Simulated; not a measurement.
# TiH2: properties at the relaxed cell

Aim: for TiH2, see whether it has a gap, which orbitals make up the states near it and how charge is shared and relax it again with other functionals.

Program: an electronic-structure code. Level of theory: DFT PBE, scalar-relativistic, plane waves, PAW. These are calculated values, not measurements.

1 further run of the same task is left out (set aside as unsound or not needed).

### 1 The system as given

Symmetry: I4/mmm, No. 139, tetragonal system. Conventional cell: a = 3.202 Å, b = 3.202 Å, c = 4.208 Å, α = 90.00°, β = 90.00°, γ = 90.00°. Ti (site symmetry 4/mmm) is surrounded by 8 H at 1.92 Å. H (site symmetry -4m2) is surrounded by 4 Ti at 1.92 Å.

Coordinates:

```cif
data_structure
_symmetry_space_group_name_H-M 'P 1'
_symmetry_Int_Tables_number 1
_cell_length_a 3.0907
_cell_length_b 3.0907
_cell_length_c 3.0907
_cell_angle_alpha 117.611
_cell_angle_beta 117.611
_cell_angle_gamma 94.190
_cell_volume 21.57
loop_
_atom_site_label
_atom_site_type_symbol
_atom_site_fract_x
_atom_site_fract_y
_atom_site_fract_z
_atom_site_occupancy
Ti1 Ti 0.00000 0.00000 0.00000 1
H1 H 0.75000 0.25000 0.50000 1
H2 H 0.25000 0.75000 0.50000 1
```

It is the result of an earlier relaxation at this level (volume 7.19 Å³/atom; gap on the mesh: none (metal)).

### 2 Bands, states and charges

input.yaml

```yaml
crystal:
  lattice:
    - [-1.6008293311, 1.6008293311, 2.1041402347]
    - [1.6008293311, -1.6008293311, 2.1041402347]
    - [1.6008293311, 1.6008293311, -2.1041402347]
  atoms:
    - { symbol: Ti, position: [0.0, 0.0, 0.0] }
    - { symbol: H, position: [0.75, 0.25, 0.5] }
    - { symbol: H, position: [0.25, 0.75, 0.5] }
basis:
  ecutwfc: 420
kpoints:
  mp_grid: { grid: [18, 18, 18] }
  band_path:
    path:
      - [[0.0, 0.0, 0.0], [0.0, 0.0, 0.5], [0.25, 0.25, 0.25], [0.0, 0.5, 0.0], [0.0, 0.0, 0.0], [0.5, 0.5, -0.5], [0.39470406, 0.60529594, -0.39470406]]
      - [[-0.39470406, 0.39470406, 0.39470406], [0.0, 0.0, 0.0]]
      - [[0.0, 0.0, 0.5], [-0.28940812, 0.28940812, 0.5]]
      - [[0.5, 0.5, -0.28940812], [0.5, 0.5, -0.5]]
    npoints: 14
hamiltonian:
  xc: pbe
scf:
  occupations: { method: gaussian, width: 0.1 }
  n_extra_bands: 7
output:
  forces: true
  stress: true
  eigenvalues: true
  populations: true
  dos: { projected: true, de: 0.02, nscf_kmesh: { grid: [27, 27, 27] } }
  bader: true
  write_density: true
  write_potential: true
  elf: true
  volumetric_format: npy
```

Run with:

```sh
$ dft run input.yaml --threads 1 --pin off --max-ram 2560MiB --backend cpu --events-out ev --progress --plain --runs-dir out
```

Output:

```text
Warning: RAYON_NUM_THREADS=1 ignored (pool sized by the plan → 1); use --threads N
scf.n_extra_bands = 7 over 7 filled bands (N_el = 14.0): the run solves 14 bands
Engine: dft, x86_64-unknown-linux-gnu
Pseudopotentials: kind: paw
Pseudopotential: Ti, paw, valence charge 12, recommended cutoff 420 eV (normal), Ti.paw
Pseudopotential: H, paw, valence charge 1, recommended cutoff 420 eV (normal), H.paw
Functional definition: PBE
  parameter kappa = 0.804
  parameter beta = 0.06672455060314922
  exchange = pbe_x(kappa = kappa, mu = beta*pi^2/3)
  correlation = pbe_c(beta = beta)
Crystal: 3 atoms, lattice volume = 21.569 Å³
Basis set: ecut = 420 eV, 411 PW (Γ), exchange–correlation on 48×48×48 points (8 copies of the dense FFT grid, shifted against one another)
Bands: 14, of which v1, the nominal top of the filled ones, is band 7 counted from 1 (6 counted from 0)
Symmetry: 16 space group operations
Space group: I4/mmm (ITA 139), of the structure as read, at distance tolerance 2.8e-5 Å
k-points: 480 of 5832
Non-local potential: Ti, projectors of the file, l = 0: 3, l = 1: 2, l = 2: 3, l = 3: 1
Non-local potential: H, projectors of the file, l = 0: 2, l = 1: 1
PAW form: soft (Blöchl's): semilocal exchange-correlation on the pseudo side does not see the compensation charge
PAW one-centre angular grid: Ti, 590 points (default); XC on 64 Gauss nodes
PAW one-centre angular grid: H, 110 points (default); XC on 64 Gauss nodes
Initial density: superposition of atomic densities (neutral atoms: chi_scale 0, normalization atom), corrected by the library's trained network
Initial wavefunctions: pseudopotential atomic-orbital guess
Functional: x = pbe(κ = 0.804, μ = 0.2195149727645171), c = pbe(β = 0.06672455060314922)
SCF iter   1: F=—  HF=-2532.897092 eV  |F-HF|=—  |Δ(HF+E_count)|=         —  Δρ=5.73e-3  dr2=2.96e-3  ethr=1.77e-3  ⟨swp⟩=4.6  Hψ=32791  notcnv=0
preconditioner: auto → none  [metal: Δε(μ)=0.002 eV  Ē_g=10.212 eV  σ=0.100 eV  W_gap=0.01  n_scr=8 (ndim 8)  ℏωp=19.6 eV  f_vac=0.000  D(μ)=1.12/eV (n_scr^D=14)  sad-step TF]
SCF iter   2: F=—  HF=-2532.897071 eV  |F-HF|=—  |Δ(HF+E_count)|=   2.19e-5  Δρ=3.41e-3  dr2=1.18e-3  ethr=2.12e-5  ⟨swp⟩=1.0  Hψ=10560  notcnv=0
SCF iter   3: F=—  HF=-2532.897164 eV  |F-HF|=—  |Δ(HF+E_count)|=   9.31e-5  Δρ=2.24e-4  dr2=9.35e-6  ethr=8.40e-6  ⟨swp⟩=1.5  Hψ=6262  notcnv=0
SCF iter   4: F=—  HF=-2532.897159 eV  |F-HF|=—  |Δ(HF+E_count)|=   5.14e-6  Δρ=4.03e-5  dr2=1.38e-7  ethr=6.68e-8  ⟨swp⟩=2.3  Hψ=7243  notcnv=0
iter 5 did not close the SCF: its close was put off for the readings that it lacked (scf_convergence_deferred on its scf_iter line)
SCF iter   5: F=-2532.897159 eV  HF=-2532.897159 eV  |F-HF|=4.98e-10  |Δ(HF+E_count)|=   1.97e-8  Δρ=4.74e-6  dr2=1.78e-9  ethr=9.85e-10  ⟨swp⟩=2.2  Hψ=9128  notcnv=0
SCF iter   6: F=-2532.897159 eV  HF=-2532.897159 eV  |F-HF|=4.09e-11  |Δ(HF+E_count)|=  8.14e-10  Δρ=1.01e-6  dr2=1.06e-10  ethr=1.27e-11  ⟨swp⟩=6.0  Hψ=31871  notcnv=0
SCF 1 converged in 6 iterations: F = -2532.897159 eV  dr2 = 1.06e-10
NSCF: frozen V_eff on 130 k-points
NSCF: frozen V_eff on 1470 k-points
SCF converged after 6 iterations
Free energy (F): -2532.897159 eV
Harris-Foulkes:  -2532.897159 eV  (|F-HF|=4.09e-11)
Internal energy: -2532.891488 eV  (E = F + TS)
E sigma→0 (E₀):  -2532.894323 eV
Entropy (-TS):   -0.005670 eV (-1.890 meV/atom)
Fermi energy:    12.055687 eV
--- Per-component energies (eV) ---
  E_band       = -173.129570
  E_kinetic    = 302.571942
  E_local      = -879.170336  (includes V_loc(G=0)·N_el)
  E_nonlocal   = 10.413634
  E_hartree    = 356.402421
  E_xc         = -117.265420
  E_vxc        = -147.719739  (∫ρ·V_xc dr)
  E_paw        = -1048.593195  (= ΣΔE_a)
  E_vpaw       = -172.027832  (= ΣTr[D̂ρ^β])
  E_aug_tail   = -0.002366  (compensation charges beyond the density's cutoff)
  E_ewald      = -1157.248167
  E_smearing   = -0.005670  (= −TS)
  E_closure    = 0.000000  (closes the sum)
  Σ components = -2532.897159   (vs F -2532.897159, Δ=0.00e0)
--- Forces (eV/Å), atoms counted from 1 ---
  atom   1  Ti    -0.00000000    -0.00000000    -0.00000000
  atom   2  H      0.00000000    -0.00000000     0.00000000
  atom   3  H     -0.00000000    -0.00000000     0.00000000
  max |Σ_I F_I| component: 7.59e-19 eV/Å
--- Stress (GPa, compression-positive) ---
        0.000087       0.000000       0.000000
        0.000000       0.000087       0.000000
        0.000000       0.000000      -0.004212
  P = ⅓ Tr σ = -0.0013 GPa (-0.013 kbar)
--- Band table (eV; the first three rows and the last of 480) ---
  k-point 0: bands = ["-45.1767", "-21.2615", "-21.2615", "-21.2394", "1.4775", "11.6842", "11.6842", "12.0510", "12.5976", "13.2617", "13.7788", "26.2360", "27.5747", "27.5747"]
  k-point 1: bands = ["-45.1745", "-21.2741", "-21.2643", "-21.2438", "1.5756", "10.9201", "11.7416", "12.0911", "13.2088", "13.4273", "13.7630", "25.3093", "27.2876", "28.4830"]
  k-point 2: bands = ["-45.1681", "-21.3102", "-21.2724", "-21.2564", "1.8652", "9.9187", "11.9125", "12.2115", "13.0000", "13.7659", "14.6158", "24.1207", "26.4529", "27.3929"]
  k-point 479: bands = ["-45.0892", "-21.6273", "-21.4244", "-21.4244", "5.6645", "7.4872", "9.1079", "14.4236", "14.4869", "14.4869", "19.0528", "19.0528", "19.9447", "19.9519"]
--- Löwdin populations: 3 sites ---
  site symbol       q [e]
     0     Ti     11.4836
     1      H      1.2158
     2      H      1.2158
  spilling = 0.006064 (of n_electrons = 14.000000)
--- Bader charges: 3 sites ---
  site symbol  charge [e]  shift [e]
     0     Ti      1.3934     0.0005
     1      H     -0.6967     0.0003
     2      H     -0.6967     0.0003
  estimated error of the sums over rays = 4.1e-4 e
```

It took 22 s on 1 thread of Intel Xeon 6975P-C (Granite Rapids), shared host; peak memory 0.55 GiB.

By site:

| atom | Löwdin electrons | Bader charge (e) | Bader volume (Å³) |
| --- | --- | --- | --- |
| Ti1 | 11.48 | +1.39 | 10.1 |
| H2 | 1.22 | -0.70 | 5.7 |
| H3 | 1.22 | -0.70 | 5.7 |

From bands.tsv, the levels nearest the Fermi level at the path's corners, in eV from the Fermi level:

```tsv
point	band 5	band 6	band 7	band 8	band 9	band 10	band 11
Γ	-10.58	-0.37	-0.37	-0.01	0.54	1.21	1.72
X	-5.73	-5.57	-3.05	2.21	2.36	2.59	6.79
P	-5.70	-5.70	-2.01	1.20	2.21	4.02	4.02
N	-7.33	-5.19	-0.44	0.14	2.16	2.41	4.81
Γ	-10.58	-0.37	-0.37	-0.01	0.54	1.21	1.72
M	-6.39	-4.57	-2.95	2.37	2.43	2.43	7.00
S	-6.34	-4.79	-2.44	1.61	2.13	3.32	4.34
S0	-6.34	-4.79	-2.44	1.61	2.13	3.32	4.34
Γ	-10.58	-0.37	-0.37	-0.01	0.54	1.21	1.72
X	-5.73	-5.57	-3.05	2.21	2.36	2.59	6.79
R	-6.13	-5.06	-2.18	0.98	2.49	3.61	4.24
G	-6.13	-5.06	-2.18	0.98	2.49	3.61	4.24
M	-6.39	-4.57	-2.95	2.37	2.43	2.43	7.00
```

States per cell in windows of 1 eV, from dos.tsv and pdos.tsv (zero at the Fermi level):

| from | to | total | Ti 3d | H 1s |
| --- | --- | --- | --- | --- |
| -8 | -7 | 0.54 | 0.10 | 0.29 |
| -7 | -6 | 0.82 | 0.25 | 0.47 |
| -6 | -5 | 1.44 | 0.49 | 0.90 |
| -5 | -4 | 0.51 | 0.23 | 0.27 |
| -4 | -3 | 0.14 | 0.08 | 0.06 |
| -3 | -2 | 0.37 | 0.31 | 0.03 |
| -2 | -1 | 0.77 | 0.70 | 0.02 |
| -1 | 0 | 0.94 | 0.91 | 0.00 |
| 0 | 1 | 1.59 | 1.55 | 0.01 |
| 1 | 2 | 2.00 | 1.94 | 0.02 |
| 2 | 3 | 1.98 | 1.84 | 0.09 |
| 3 | 4 | 0.52 | 0.35 | 0.12 |
| 4 | 5 | 0.87 | 0.44 | 0.26 |
| 5 | 6 | 0.86 | 0.39 | 0.35 |

Below -8 eV lie 8 or so more states.

The maps below are laid out on this run's own conventional cell (a, b, c = 3.202, 3.202, 4.208 Å).

Density in a lattice plane of the grid's cell (edges 3.20 and 4.21 Å, at 0.000 of the third edge), which holds Ti and H.

Values in e/Å³, 12 rows by 10 columns:
```
 7.91  5.65  1.77  0.39  0.29  0.32  0.29  0.39  1.77  5.65
 2.22  1.44  0.53  0.37  0.61  0.91  0.61  0.37  0.53  1.44
 0.30  0.26  0.25  0.39  0.96  1.83  0.96  0.39  0.25  0.26
 0.13  0.14  0.18  0.29  0.59  0.91  0.59  0.29  0.18  0.14
 0.10  0.11  0.13  0.19  0.27  0.32  0.27  0.19  0.13  0.11
 0.10  0.10  0.12  0.15  0.19  0.20  0.19  0.15  0.12  0.10
 0.10  0.11  0.13  0.19  0.27  0.32  0.27  0.19  0.13  0.11
 0.13  0.14  0.18  0.29  0.59  0.91  0.59  0.29  0.18  0.14
 0.30  0.26  0.25  0.39  0.96  1.83  0.96  0.39  0.25  0.26
 2.22  1.44  0.53  0.37  0.61  0.91  0.61  0.37  0.53  1.44
 7.91  5.65  1.77  0.39  0.29  0.32  0.29  0.39  1.77  5.65
10.18  8.21  2.95  0.47  0.21  0.20  0.21  0.47  2.95  8.21
```
Columns run along the first of these edges and rows up along the second, over one cell in 10 and 12 even steps from the bottom left corner. Atoms in the plane (fractional): Ti at (0.00, 0.00), H at (0.50, 0.75), H at (0.50, 0.25).

ELF in the same plane.

Ten even steps from ' ' (0.00) to '@' (1.00):
```
..::==++==......------......==++==::
++++**++--..::==**##**==::..--++**++
**++==--..::==##@@@@@@##==::..--==++
----::....--##@@@@@@@@@@##--....::--
........::++%%@@@@@@@@@@%%++::......
......::--**%%@@@@@@@@@@%%**--::....
....::::--++##%%@@@@@@%%##++--::::..
::::::----==++**######**++==----::::
------------------------------------
------::::::::::::::::::::::::::----
------------------------------------
::::::----==++**######**++==----::::
....::::--++##%%@@@@@@%%##++--::::..
......::--**%%@@@@@@@@@@%%**--::....
........::++%%@@@@@@@@@@%%++::......
----::....--##@@@@@@@@@@##--....::--
**++==--..::==##@@@@@@##==::..--==++
++++**++--..::==**##**==::..--++**++
..::==++==......------......==++==::
    ==++==::  ....::....  ::==++==  
```
Columns run along the first of these edges and rows up along the second, over one cell in 18 and 20 even steps from the bottom left corner. Atoms in the plane (fractional): Ti at (0.00, 0.00), H at (0.50, 0.75), H at (0.50, 0.25).

Both are smooth fields of the valence electrons: close to the nuclei they are not physical.

The highest ELF values outside the cores: 1.00 at H.

(Part 1 of 4 ends here.)
